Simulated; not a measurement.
Runs of the program on TiNbC2. The structure is trigonal, space group R-3m (No. 166). The conventional cell has a = 3.130 Å, b = 3.130 Å, c = 15.290 Å, α = 90.00°, β = 90.00°, γ = 120.00°. Around Nb (site symmetry -3m) lie 6 C at 2.23 Å. Ti (site symmetry -3m) has 6 C at 2.19 Å as nearest neighbours. C (site symmetry 3m) is surrounded by 3 Ti at 2.19 Å and 3 Nb at 2.23 Å. The cell comes from a database or a generator and needn't be the stable form of this composition.

| potentials or basis | spin | k mesh | cutoff (eV) | basis error allowed | pressure (GPa) | largest force (eV/Å) |
| --- | --- | --- | --- | --- | --- | --- |
| all-electron LAPW, non-relativistic | off | 10 × 10 × 10 | 281 | 0.002 eV/atom | -7.3 | (a) |
| all-electron LAPW, relativistic spinors | SOC, no magnetisation | 8 × 8 × 8 | 284 | 0.002 eV/atom | -9.1 | 0.20 |
| all-electron PAW datasets made for the crystal | off | 10 × 10 × 10 | 340 | - | -9.1 | 0.21 |
| all-electron LAPW, scalar-relativistic | off | 8 × 8 × 8 | 281 | 0.002 eV/atom | -9.1 | 0.20 |
| all-electron LAPW, inner shells corrected to Dirac's equation | off | 10 × 10 × 10 | 281 | 0.002 eV/atom | -9.1 | 0.21 |

Alike in all rows: task band structure; level PBEsol; cell as given; smearing fermi-dirac 0.05 eV.

Question: Fill in the values left out.

Answer: (a) 0.09.

Caveats: the k mesh is thin for a metal, which can move the energy by tens of meV per atom (some runs); relativity is left out, which matters for the heavier elements (some runs).

Not every run made on this cell is shown here.

Wall times with 4 atoms in the input: PBEsol band structure (4 runs), 19 to 26 s each; PBEsol band structure with spin-orbit coupling, 3.2 min. They ran on 2 threads of Arm Neoverse V1 or Arm Neoverse V2. Launch command: `dft run input.yaml --threads 2 --pin off --max-ram 8192MiB --backend cpu --events-out ev --progress --plain --runs-dir out`. Each time covers all that its run computed. The hosts were shared with other jobs. The program was a development build.
